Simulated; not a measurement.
# GeB4P: from a guess to a relaxed structure, part 2 of 3

Where does this trial cell of GeB4P go when cell and atoms are let free?

DFT PBE, scalar-relativistic, plane waves, PAW. Earlier steps stand in the parts before.

**3. A loose first relaxation**

Input file input.yaml:

```yaml
crystal:
  lattice:
    - [1.71291909, 0.98895429, 5.59054767]
    - [-1.71291909, 0.98895429, 5.59054767]
    - [0.0, -1.97790859, 5.59054767]
  atoms:
    - { symbol: Ge, position: [0.0, 0.0, 0.0] }
    - { symbol: B, position: [0.62140846, 0.62140846, 0.62140846] }
    - { symbol: B, position: [0.12833098, 0.12833098, 0.12833098] }
    - { symbol: B, position: [0.87166902, 0.87166902, 0.87166902] }
    - { symbol: B, position: [0.37859154, 0.37859154, 0.37859154] }
    - { symbol: P, position: [0.5, 0.5, 0.5] }
basis:
  ecutwfc: 420
kpoints:
  mp_grid: { grid: [6, 6, 6] }
hamiltonian:
  xc: pbe
scf:
  occupations: { method: gaussian, width: 0.1 }
  lower_state_search: "off"
output:
  forces: true
  stress: true
  eigenvalues: true
relax:
  adjacent_minimum: "off"
  f_tol: 0.04
  max_steps: 70
  cell: { stress_tol: 0.4 }
```

Launch:

```console
dft run input.yaml --threads 1 --pin off --max-ram 2560MiB --backend cpu --events-out ev --progress --plain --runs-dir out
```

Log:

```text
Warning: RAYON_NUM_THREADS=1 ignored (pool sized by the plan → 1); use --threads N
basis.fft_grid_basis auto: the FFT boxes are laid along the combinations [[1, 0, -1], [0, 1, -1], [0, 0, 1]] of the cell's own vectors, 3.426, 3.426 and 5.930 Å long. The dense box has 24×24×40 points. Along the cell's own vectors, as sized, it would have 40×40×40, 2.78 times as many. Of the 12 symmetry operations that the crystal satisfies within crystal.symmetry.tolerance (time reversal apart; of a slab, those that keep its plane) the dense box along the cell's own vectors carries 12, and the one as laid loses 8 of those. basis.fft_grid_basis: typed keeps the cell's own vectors: state it where this run's energies or levels are differenced outside the engine with another run's, or held beside a run that keeps those vectors.
Engine: dft, aarch64-unknown-linux-gnu
Pseudopotentials: kind: paw
Pseudopotential: Ge, paw, valence charge 14, recommended cutoff 420 eV (normal), Ge.paw
Pseudopotential: B, paw, valence charge 3, recommended cutoff 420 eV (normal), B.paw
Pseudopotential: P, paw, valence charge 5, recommended cutoff 420 eV (normal), P.paw
Functional definition: PBE
  parameter kappa = 0.804
  parameter beta = 0.06672455060314922
  exchange = pbe_x(kappa = kappa, mu = beta*pi^2/3)
  correlation = pbe_c(beta = beta)
Crystal: 6 atoms, lattice volume = 56.822 Å³
Basis set: ecut = 420 eV, 1105 PW (Γ), FFT grids on a1−a3, a2−a3, a3, exchange–correlation on 48×48×80 points (8 copies of the dense FFT grid, shifted against one another)
Bands: 22, of which v1, the nominal top of the filled ones, is band 16 counted from 1 (15 counted from 0)
Symmetry: 12 space group operations
Space group: R-3m (ITA 166), of the structure as read, at distance tolerance 3.8e-5 Å
k-points: 32 of 216
Non-local potential: Ge, projectors of the file, l = 0: 2, l = 1: 2, l = 2: 3, l = 3: 1
Non-local potential: B, projectors of the file, l = 0: 2, l = 1: 2, l = 2: 1
Non-local potential: P, projectors of the file, l = 0: 2, l = 1: 2, l = 2: 2
PAW form: soft (Blöchl's): semilocal exchange-correlation on the pseudo side does not see the compensation charge
PAW one-centre angular grid: Ge, 590 points (default); XC on 64 Gauss nodes
PAW one-centre angular grid: B, 110 points (default); XC on 64 Gauss nodes
PAW one-centre angular grid: P, 110 points (default); XC on 64 Gauss nodes
Initial density: superposition of atomic densities (neutral atoms: chi_scale 0, normalization atom), corrected by the library's trained network
Initial wavefunctions: pseudopotential atomic-orbital guess
Functional: x = pbe(κ = 0.804, μ = 0.2195149727645171), c = pbe(β = 0.06672455060314922)
SCF iter   1: F=—  HF=-5665.650162 eV  |F-HF|=—  |Δ(HF+E_count)|=         —  Δρ=4.54e-3  dr2=1.45e-2  ethr=1.77e-3  ⟨swp⟩=5.1  Hψ=3401  notcnv=0
preconditioner: auto → Kerker (q_TF=auto, 2.466 Å⁻¹)  [metal: Δε(μ)=0.051 eV  Ē_g=15.907 eV  σ=0.100 eV  W_gap=0.28  n_scr=16 (ndim 8)  ℏωp=27.4 eV  f_vac=0.000  D(μ)=2.58/eV (n_scr^D=28)]
SCF iter   2: F=—  HF=-5665.647169 eV  |F-HF|=—  |Δ(HF+E_count)|=   2.99e-3  Δρ=2.59e-3  dr2=6.10e-3  ethr=4.69e-5  ⟨swp⟩=1.4  Hψ=1027  notcnv=0
SCF iter   3: F=—  HF=-5665.646844 eV  |F-HF|=—  |Δ(HF+E_count)|=   3.25e-4  Δρ=1.06e-3  dr2=5.72e-4  ethr=1.97e-5  ⟨swp⟩=2.0  Hψ=1173  notcnv=0
SCF iter   4: F=—  HF=-5665.646183 eV  |F-HF|=—  |Δ(HF+E_count)|=   6.61e-4  Δρ=3.04e-4  dr2=7.69e-5  ethr=1.84e-6  ⟨swp⟩=2.4  Hψ=1122  notcnv=0
SCF iter   5: F=—  HF=-5665.646186 eV  |F-HF|=—  |Δ(HF+E_count)|=   2.50e-6  Δρ=9.45e-5  dr2=7.89e-6  ethr=2.48e-7  ⟨swp⟩=2.0  Hψ=1159  notcnv=0
SCF iter   6: F=—  HF=-5665.646185 eV  |F-HF|=—  |Δ(HF+E_count)|=   5.18e-7  Δρ=2.90e-5  dr2=6.98e-7  ethr=2.54e-8  ⟨swp⟩=2.9  Hψ=1184  notcnv=0
SCF iter   7: F=-5665.646186 eV  HF=-5665.646185 eV  |F-HF|=3.36e-8  |Δ(HF+E_count)|=   1.13e-7  Δρ=8.65e-6  dr2=5.82e-8  ethr=3.23e-10  ⟨swp⟩=8.4  Hψ=3430  notcnv=0
SCF 1 converged in 7 iterations: F = -5665.646186 eV  dr2 = 5.82e-8
relax step   1: F+E_penalty+E_count = -5665.64618551 eV  Δ(F+E_penalty+E_count) = +0.000e0 eV  max|allowed force component| = 1.062e0 eV/Å  Δτ_max = 0.0000 Å  P = +15.314 GPa  Ω = 56.822 Å³  (7 SCF iters, dr2 threshold 1.00e-7 eV, accepted)
Crystal: 6 atoms, lattice volume = 59.571 Å³
Basis set: ecut = 420 eV, 1159 PW (Γ), FFT grids on a1−a3, a2−a3, a3, exchange–correlation on 48×48×80 points (8 copies of the dense FFT grid, shifted against one another)
Initial density: handed on by an earlier stage of this run
Initial wavefunctions: those handed on with the density
iter 1 solved again at ethr=1.04e-4 eV; its pass at ethr=3.10e-3 eV (dr2=3.23e-2 eV) is discarded
SCF iter   1: F=—  HF=-5666.010423 eV  |F-HF|=—  |Δ(HF+E_count)|=         —  Δρ=6.68e-3  dr2=3.24e-2  ethr=1.04e-4  ⟨swp⟩=1.0  Hψ=4168  notcnv=0
preconditioner: auto → none  [insulator: Δε(μ)=0.117 eV  Ē_g=15.705 eV  σ=0.100 eV  W_gap=0.53  n_scr=16 (ndim 8)  ℏωp=26.8 eV  f_vac=0.000  D(μ)=1.93/eV (n_scr^D=16)  ε∞_Penn≈3.9]
SCF iter   2: F=—  HF=-5666.004675 eV  |F-HF|=—  |Δ(HF+E_count)|=   5.75e-3  Δρ=2.64e-3  dr2=4.26e-3  ethr=1.04e-4  ⟨swp⟩=2.2  Hψ=951  notcnv=0
SCF iter   3: F=—  HF=-5666.004454 eV  |F-HF|=—  |Δ(HF+E_count)|=   2.21e-4  Δρ=1.09e-3  dr2=5.88e-4  ethr=1.38e-5  ⟨swp⟩=1.9  Hψ=829  notcnv=0
SCF iter   4: F=—  HF=-5666.004524 eV  |F-HF|=—  |Δ(HF+E_count)|=   7.02e-5  Δρ=1.41e-4  dr2=8.28e-6  ethr=1.90e-6  ⟨swp⟩=2.5  Hψ=1216  notcnv=0
SCF iter   5: F=—  HF=-5666.004527 eV  |F-HF|=—  |Δ(HF+E_count)|=   2.31e-6  Δρ=5.19e-5  dr2=1.21e-6  ethr=2.67e-8  ⟨swp⟩=2.0  Hψ=1211  notcnv=0
SCF iter   6: F=-5666.004526 eV  HF=-5666.004526 eV  |F-HF|=4.24e-8  |Δ(HF+E_count)|=   5.33e-7  Δρ=1.01e-5  dr2=3.69e-8  ethr=1.94e-9  ⟨swp⟩=5.6  Hψ=3222  notcnv=0
SCF 2 converged in 6 iterations: F = -5666.004526 eV  dr2 = 3.69e-8
relax step   2: F+E_penalty+E_count = -5666.00452623 eV  Δ(F+E_penalty+E_count) = -3.583e-1 eV  max|allowed force component| = 1.032e0 eV/Å  Δτ_max = 0.0590 Å  P = +6.666 GPa  Ω = 59.571 Å³  energy of the carried Pulay correction = -2.933e-3 eV  (6 SCF iters, dr2 threshold 6.00e-7 eV, accepted)
Crystal: 6 atoms, lattice volume = 62.486 Å³
Basis set: ecut = 420 eV, 1233 PW (Γ), FFT grids on a1−a3, a2−a3, a3, exchange–correlation on 48×48×80 points (8 copies of the dense FFT grid, shifted against one another)
iter 1 solved again at ethr=1.56e-4 eV; its pass at ethr=3.10e-3 eV (dr2=4.83e-2 eV) is discarded
SCF iter   1: F=—  HF=-5666.419204 eV  |F-HF|=—  |Δ(HF+E_count)|=         —  Δρ=8.71e-3  dr2=4.81e-2  ethr=1.56e-4  ⟨swp⟩=1.0  Hψ=4277  notcnv=0
preconditioner: auto → Kerker (q_TF=auto, 2.427 Å⁻¹)  [metal: Δε(μ)=0.101 eV  Ē_g=15.446 eV  σ=0.100 eV  W_gap=0.46  n_scr=16 (ndim 8)  ℏωp=26.2 eV  f_vac=0.000  D(μ)=3.19/eV (n_scr^D=28)]
SCF iter   2: F=—  HF=-5666.415143 eV  |F-HF|=—  |Δ(HF+E_count)|=   4.06e-3  Δρ=5.23e-3  dr2=1.69e-2  ethr=1.55e-4  ⟨swp⟩=1.0  Hψ=704  notcnv=0
SCF iter   3: F=—  HF=-5666.413612 eV  |F-HF|=—  |Δ(HF+E_count)|=   1.53e-3  Δρ=8.74e-4  dr2=7.47e-4  ethr=5.46e-5  ⟨swp⟩=2.1  Hψ=1010  notcnv=0
SCF iter   4: F=—  HF=-5666.413816 eV  |F-HF|=—  |Δ(HF+E_count)|=   2.04e-4  Δρ=3.28e-4  dr2=8.27e-5  ethr=2.41e-6  ⟨swp⟩=2.9  Hψ=1259  notcnv=0
SCF iter   5: F=—  HF=-5666.413878 eV  |F-HF|=—  |Δ(HF+E_count)|=   6.27e-5  Δρ=1.52e-4  dr2=1.54e-5  ethr=2.67e-7  ⟨swp⟩=2.0  Hψ=1183  notcnv=0
SCF iter   6: F=—  HF=-5666.413883 eV  |F-HF|=—  |Δ(HF+E_count)|=   4.60e-6  Δρ=5.09e-5  dr2=1.49e-6  ethr=4.98e-8  ⟨swp⟩=2.0  Hψ=1202  notcnv=0
SCF iter   7: F=-5666.413884 eV  HF=-5666.413884 eV  |F-HF|=7.48e-8  |Δ(HF+E_count)|=   1.31e-6  Δρ=1.39e-5  dr2=1.29e-7  ethr=1.94e-9  ⟨swp⟩=5.6  Hψ=3080  notcnv=0
SCF 3 converged in 7 iterations: F = -5666.413884 eV  dr2 = 1.29e-7
relax step   3: F+E_penalty+E_count = -5666.41388432 eV  Δ(F+E_penalty+E_count) = -4.094e-1 eV  max|allowed force component| = 9.874e-1 eV/Å  Δτ_max = 0.1084 Å  P = -1.525 GPa  Ω = 62.486 Å³  energy of the carried Pulay correction = -5.897e-3 eV  (7 SCF iters, dr2 threshold 6.00e-7 eV, accepted)
[... from here on, the SCF cycles and remarks between the steps are left out ...]
relax step   4: F+E_penalty+E_count = -5666.87234243 eV  Δ(F+E_penalty+E_count) = -4.585e-1 eV  max|allowed force component| = 1.006e0 eV/Å  Δτ_max = 0.1120 Å  P = -6.637 GPa  Ω = 63.906 Å³  energy of the carried Pulay correction = -7.290e-3 eV  (6 SCF iters, dr2 threshold 6.00e-7 eV, accepted)
relax step   5: F+E_penalty+E_count = -5667.40618069 eV  Δ(F+E_penalty+E_count) = -5.338e-1 eV  max|allowed force component| = 1.432e0 eV/Å  Δτ_max = 0.1072 Å  P = -9.728 GPa  Ω = 64.454 Å³  energy of the carried Pulay correction = -7.818e-3 eV  (7 SCF iters, dr2 threshold 6.00e-7 eV, accepted)
relax step   6: F+E_penalty+E_count = -5668.47583083 eV  Δ(F+E_penalty+E_count) = -1.070e0 eV  max|allowed force component| = 1.699e0 eV/Å  Δτ_max = 0.1019 Å  P = -7.736 GPa  Ω = 62.351 Å³  energy of the carried Pulay correction = -5.763e-3 eV  (7 SCF iters, dr2 threshold 6.00e-7 eV, accepted)
relax step   7: F+E_penalty+E_count = -5669.54317405 eV  Δ(F+E_penalty+E_count) = -1.067e0 eV  max|allowed force component| = 1.294e0 eV/Å  Δτ_max = 0.0984 Å  P = -3.459 GPa  Ω = 60.262 Å³  energy of the carried Pulay correction = -3.649e-3 eV  (6 SCF iters, dr2 threshold 6.00e-7 eV, accepted)
relax step   8: F+E_penalty+E_count = -5670.20798325 eV  Δ(F+E_penalty+E_count) = -6.648e-1 eV  max|allowed force component| = 5.150e-1 eV/Å  Δτ_max = 0.1117 Å  P = +5.477 GPa  Ω = 57.738 Å³  energy of the carried Pulay correction = -9.927e-4 eV  (7 SCF iters, dr2 threshold 6.00e-7 eV, accepted)
relax step   9: F+E_penalty+E_count = -5670.26422796 eV  Δ(F+E_penalty+E_count) = -5.624e-2 eV  max|allowed force component| = 8.247e-1 eV/Å  Δτ_max = 0.0610 Å  P = +2.405 GPa  Ω = 59.945 Å³  energy of the carried Pulay correction = -3.322e-3 eV  (7 SCF iters, dr2 threshold 6.00e-7 eV, accepted)
relax step  10: F+E_penalty+E_count = -5669.88864617 eV  Δ(F+E_penalty+E_count) = +3.756e-1 eV  max|allowed force component| = 9.539e-1 eV/Å  Δτ_max = 0.1907 Å  P = +6.356 GPa  Ω = 57.945 Å³  energy of the carried Pulay correction = -1.215e-3 eV  (7 SCF iters, dr2 threshold 6.00e-7 eV, rejected (line search))
relax step  11: F+E_penalty+E_count = -5670.32780798 eV  Δ(F+E_penalty+E_count) = -6.358e-2 eV  max|allowed force component| = 3.095e-1 eV/Å  Δτ_max = 0.0556 Å  P = -1.373 GPa  Ω = 60.558 Å³  energy of the carried Pulay correction = -3.954e-3 eV  (9 SCF iters, accepted)
relax step  12: F+E_penalty+E_count = -5670.34046002 eV  Δ(F+E_penalty+E_count) = -1.265e-2 eV  max|allowed force component| = 1.053e-1 eV/Å  Δτ_max = 0.0353 Å  P = +0.987 GPa  Ω = 60.382 Å³  energy of the carried Pulay correction = -3.773e-3 eV  (6 SCF iters, dr2 threshold 6.00e-7 eV, accepted)
relax step  13: F+E_penalty+E_count = -5670.34399175 eV  Δ(F+E_penalty+E_count) = -3.532e-3 eV  max|allowed force component| = 6.430e-3 eV/Å  Δτ_max = 0.0182 Å  P = -0.158 GPa  Ω = 60.607 Å³  energy of the carried Pulay correction = -4.003e-3 eV  (6 SCF iters, dr2 threshold 6.00e-7 eV, accepted)
relax step  14: F+E_penalty+E_count = -5670.66541818 eV  Δ(F+E_penalty+E_count) = -3.214e-1 eV  max|allowed force component| = 3.762e-2 eV/Å  Δτ_max = 0.0000 Å  P = +4.128 GPa  Ω = 60.607 Å³  stress off target by 1.17e1 GPa  SCF on the basis re-selected at this cell (its energy is not comparable with the rows above)  (7 SCF iters)
relax step  15: F+E_penalty+E_count = -5670.75737270 eV  Δ(F+E_penalty+E_count) = -9.195e-2 eV  max|allowed force component| = 3.412e-2 eV/Å  Δτ_max = 0.0344 Å  P = +2.059 GPa  Ω = 62.223 Å³  energy of the carried Pulay correction = -1.886e-3 eV  (6 SCF iters, dr2 threshold 6.00e-7 eV, accepted)
relax step  16: F+E_penalty+E_count = -5670.79288443 eV  Δ(F+E_penalty+E_count) = -3.551e-2 eV  max|allowed force component| = 1.205e-1 eV/Å  Δτ_max = 0.0340 Å  P = +0.670 GPa  Ω = 63.958 Å³  energy of the carried Pulay correction = -4.432e-3 eV  (6 SCF iters, dr2 threshold 6.00e-7 eV, accepted)
relax step  17: F+E_penalty+E_count = -5670.78938465 eV  Δ(F+E_penalty+E_count) = +3.500e-3 eV  max|allowed force component| = 1.056e-1 eV/Å  Δτ_max = 0.0528 Å  P = -0.582 GPa  Ω = 65.696 Å³  energy of the carried Pulay correction = -7.461e-3 eV  (6 SCF iters, dr2 threshold 6.00e-7 eV, rejected (line search))
relax step  18: F+E_penalty+E_count = -5670.80372251 eV  Δ(F+E_penalty+E_count) = -1.084e-2 eV  max|allowed force component| = 4.736e-2 eV/Å  Δτ_max = 0.0217 Å  P = +0.005 GPa  Ω = 64.663 Å³  energy of the carried Pulay correction = -5.594e-3 eV  (7 SCF iters, accepted)
relax step  19: F+E_penalty+E_count = -5670.80431561 eV  Δ(F+E_penalty+E_count) = -5.931e-4 eV  max|allowed force component| = 8.952e-3 eV/Å  Δτ_max = 0.0088 Å  P = -0.025 GPa  Ω = 64.791 Å³  energy of the carried Pulay correction = -5.811e-3 eV  (6 SCF iters, dr2 threshold 1.40e-7 eV, accepted)
Basis set: ecut = 420 eV, 1239 PW (Γ), FFT grids on a1−a3, a2−a3, a3, exchange–correlation on 48×48×120 points (8 copies of the dense FFT grid, shifted against one another)
iter 1 solved again at ethr=1.33e-6 eV; its pass at ethr=3.10e-3 eV (dr2=4.11e-4 eV) is discarded
SCF iter   1: F=—  HF=-5670.807812 eV  |F-HF|=—  |Δ(HF+E_count)|=         —  Δρ=1.33e-3  dr2=2.92e-5  ethr=1.33e-6  ⟨swp⟩=2.5  Hψ=5401  notcnv=0
preconditioner: auto → none  [insulator: Δε(μ)=0.256 eV  Ē_g=15.742 eV  σ=0.100 eV  W_gap=0.86  n_scr=12 (ndim 8)  ℏωp=25.7 eV  f_vac=0.000  D(μ)=0.69/eV (n_scr^D=2)  ε∞_Penn≈3.7]
SCF iter   2: F=—  HF=-5670.810721 eV  |F-HF|=—  |Δ(HF+E_count)|=   2.91e-3  Δρ=6.67e-4  dr2=7.15e-6  ethr=9.41e-8  ⟨swp⟩=1.6  Hψ=846  notcnv=0
SCF iter   3: F=—  HF=-5670.811693 eV  |F-HF|=—  |Δ(HF+E_count)|=   9.72e-4  Δρ=1.86e-5  dr2=1.12e-7  ethr=2.31e-8  ⟨swp⟩=2.0  Hψ=1017  notcnv=0
SCF iter   4: F=—  HF=-5670.811694 eV  |F-HF|=—  |Δ(HF+E_count)|=   1.27e-6  Δρ=2.80e-6  dr2=1.65e-8  ethr=3.61e-10  ⟨swp⟩=2.0  Hψ=1183  notcnv=0
iter 5 did not close the SCF: its close was put off for the readings that it lacked (scf_convergence_deferred on its scf_iter line)
SCF iter   5: F=-5670.811694 eV  HF=-5670.811694 eV  |F-HF|=1.46e-10  |Δ(HF+E_count)|=   2.04e-9  Δρ=1.03e-6  dr2=4.58e-10  ethr=5.33e-11  ⟨swp⟩=2.8  Hψ=1141  notcnv=0
SCF iter   6: F=-5670.811694 eV  HF=-5670.811694 eV  |F-HF|=5.46e-12  |Δ(HF+E_count)|=  3.37e-10  Δρ=3.03e-7  dr2=3.07e-11  ethr=1.48e-12  ⟨swp⟩=2.6  Hψ=2722  notcnv=0
SCF 20 converged in 6 iterations: F = -5670.811694 eV  dr2 = 3.07e-11
relax step  20: F+E_penalty+E_count = -5670.81169445 eV  Δ(F+E_penalty+E_count) = -7.379e-3 eV  max|allowed force component| = 8.331e-3 eV/Å  Δτ_max = 0.0000 Å  P = -0.014 GPa  Ω = 64.791 Å³  stress off target by 1.60e-2 GPa  SCF on the basis re-selected at this cell (its energy is not comparable with the rows above)  (6 SCF iters)
basis re-selected at this cell: Δ(F+E_penalty+E_count) = -7.379e-3 eV, ΔP = +0.011 GPa vs the last step (what re-selecting the basis moved, of the pressure what is left beyond the Pulay correction that the steps carried, after the strain that the cell walked since its last selection, with what the two solves' SCF thresholds leave and, on support functions, any second-order correction that the steps lacked; it is no measure of the basis error at this ecutwfc). The dense FFT grid was sized anew with the basis: this SCF ran on 24×24×60 points, the steps before it on 24×24×54, so part of this shift can come from that change (see relax.cell in the input reference). This SCF's stress stands 1.60e-2 GPa from its target on what of the cell is left free (relax.cell.stress_tol is 4.00e-1 GPa) and its largest allowed force component is 8.33e-3 eV/Å (relax.f_tol is 4.00e-2 eV/Å): within both
SCF converged after 6 iterations
Free energy (F): -5670.811694 eV
Harris-Foulkes:  -5670.811694 eV  (|F-HF|=5.46e-12)
Internal energy: -5670.808242 eV  (E = F + TS)
E sigma→0 (E₀):  -5670.809968 eV
Entropy (-TS):   -0.003453 eV (-0.575 meV/atom)
Fermi energy:    9.619714 eV
--- Per-component energies (eV) ---
  E_band       = -74.032275
  E_kinetic    = 369.994521
  E_local      = -2820.905272  (includes V_loc(G=0)·N_el)
  E_nonlocal   = 497.218679
  E_hartree    = 1239.932458
  E_xc         = -264.125603
  E_vxc        = -275.986195  (∫ρ·V_xc dr)
  E_paw        = -2899.770623  (= ΣΔE_a)
  E_vpaw       = -324.218969  (= ΣTr[D̂ρ^β])
  E_aug_tail   = 0.000302  (compensation charges beyond the density's cutoff)
  E_ewald      = -1793.152704
  E_smearing   = -0.003453  (= −TS)
  E_closure    = -0.000000  (closes the sum)
  Σ components = -5670.811694   (vs F -5670.811694, Δ=0.00e0)
--- Forces (eV/Å), atoms counted from 1 ---
  atom   1  Ge    -0.00000000    -0.00000000     0.00000000
  atom   2  B      0.00000000    -0.00000000     0.00177627
  atom   3  B      0.00000000     0.00000000    -0.00833148
  atom   4  B      0.00000000    -0.00000000     0.00833148
  atom   5  B      0.00000000     0.00000000    -0.00177627
  atom   6  P      0.00000000     0.00000000     0.00000000
  max |Σ_I F_I| component: 1.95e-18 eV/Å
--- Stress (GPa, compression-positive) ---
       -0.016018       0.000000      -0.000000
        0.000000      -0.016018      -0.000000
       -0.000000      -0.000000      -0.011129
  P = ⅓ Tr σ = -0.0144 GPa (-0.144 kbar)
--- Band table (eV; the first three rows and the last of 32) ---
  k-point 0: bands = ["-15.2807", "-15.2645", "-15.2645", "-15.2050", "-15.2050", "-5.7267", "-2.8781", "-2.6117", "2.7587", "3.3123", "9.1579", "9.1579", "9.8755", "9.8755", "11.5885", "13.1948", "13.5493", "13.5493", "14.6714", "16.2977", "16.2977", "16.6805"]
  k-point 1: bands = ["-15.2767", "-15.2601", "-15.2452", "-15.2155", "-15.2073", "-5.2358", "-2.4936", "-1.9729", "2.9859", "3.9777", "6.7705", "7.9898", "8.2747", "9.0324", "11.0070", "11.8485", "13.2272", "13.2302", "14.1983", "14.8652", "16.2011", "16.2663"]
  k-point 2: bands = ["-15.2885", "-15.2362", "-15.2323", "-15.2121", "-15.2065", "-3.8516", "-1.2499", "-0.2900", "3.0983", "3.5208", "4.7414", "6.1141", "7.1065", "7.4385", "7.8601", "9.9165", "11.4079", "12.4249", "12.8015", "14.1536", "14.6540", "15.2033"]
  k-point 31: bands = ["-15.2807", "-15.2645", "-15.2645", "-15.2050", "-15.2050", "-5.6718", "-3.6811", "-0.8403", "0.0991", "6.5776", "8.1731", "9.1966", "9.1966", "9.8079", "9.8079", "13.6899", "13.6899", "14.3495", "15.8742", "16.2099", "16.2099", "17.1949"]
--- Relaxed structure (18 steps of the walk, 16 accepted, 2 SCFs on fresh bases) ---
  F+E_penalty+E_count = -5670.81169445 eV   max|allowed force component| = 8.331e-3 eV/Å   (the final SCF, on the basis selected at the relaxed cell)
  cell:  # Å, volume = 64.7910 Å³
    - [1.512340446673234, 0.8731501615552294, 8.177587169608042]
    - [-1.512340446673234, 0.8731501615552294, 8.177587169608042]
    - [-1.4386712560872652e-32, -1.746300330424223, 8.177587168827126]
  atoms:
    - { symbol: Ge, position: [7.541911860647689e-20, 7.541911860647252e-20, 7.541911881572041e-20] }
    - { symbol: B, position: [0.5779036948450331, 0.5779036948450331, 0.5779036948450331] }
    - { symbol: B, position: [0.09406069666624435, 0.09406069666624435, 0.0940606966662443] }
    - { symbol: B, position: [0.9059393033337559, 0.9059393033337559, 0.905939303333756] }
    - { symbol: B, position: [0.42209630515496693, 0.42209630515496693, 0.4220963051549671] }
    - { symbol: P, position: [0.5000000000000001, 0.5000000000000001, 0.5000000000000001] }
```

Wall time 68 s (1 thread of Arm Neoverse V1, shared host); peak memory 0.36 GiB.

The steps of the relaxation:

```csv
step,E - E(step 1) (eV/cell),largest force component (eV/Å),pressure (GPa),volume (Å³)
1,0.0000,1.0620,15.31,56.82
2,-0.3583,1.0315,6.67,59.57
3,-0.7677,0.9874,-1.53,62.49
4,-1.2262,1.0059,-6.64,63.91
5,-1.7600,1.4317,-9.73,64.45
6,-2.8296,1.6994,-7.74,62.35
7,-3.8970,1.2944,-3.46,60.26
8,-4.5618,0.5150,5.48,57.74
9,-4.6180,0.8247,2.41,59.94
10,-4.2425,0.9539,6.36,57.95
11,-4.6816,0.3095,-1.37,60.56
12,-4.6943,0.1053,0.99,60.38
13,-4.6978,0.0064,-0.16,60.61
14,-5.0192,0.0376,4.13,60.61
15,-5.1112,0.0341,2.06,62.22
16,-5.1467,0.1205,0.67,63.96
17,-5.1432,0.1056,-0.58,65.70
18,-5.1575,0.0474,0.00,64.66
19,-5.1581,0.0090,-0.03,64.79
20,-5.1655,0.0083,-0.01,64.79
```

Step 1 is the start. Steps 14, 20 each repeat the geometry before them on a plane-wave basis chosen anew, so the energy can jump there without any move. Steps 10, 17 were tried and not accepted.

Lengths and angles in the start's conventional setting:

|  | before | after | change |
| --- | --- | --- | --- |
| a (Å) | 3.426 | 3.025 | -11.7 % |
| b (Å) | 3.426 | 3.025 | -11.7 % |
| c (Å) | 16.772 | 24.533 | +46.3 % |
| volume (Å³/atom) | 9.47 | 10.80 | +14.0 % |
| shortest distance (Å) | 2.036 | 1.751 | -14.0 % |
| space group (0.01 Å) | R-3m | R-3m | same |

Forces and stress were held to the start's 12 operations: a distortion of lower symmetry was not tested.

(Continued in part 3 of 3.)
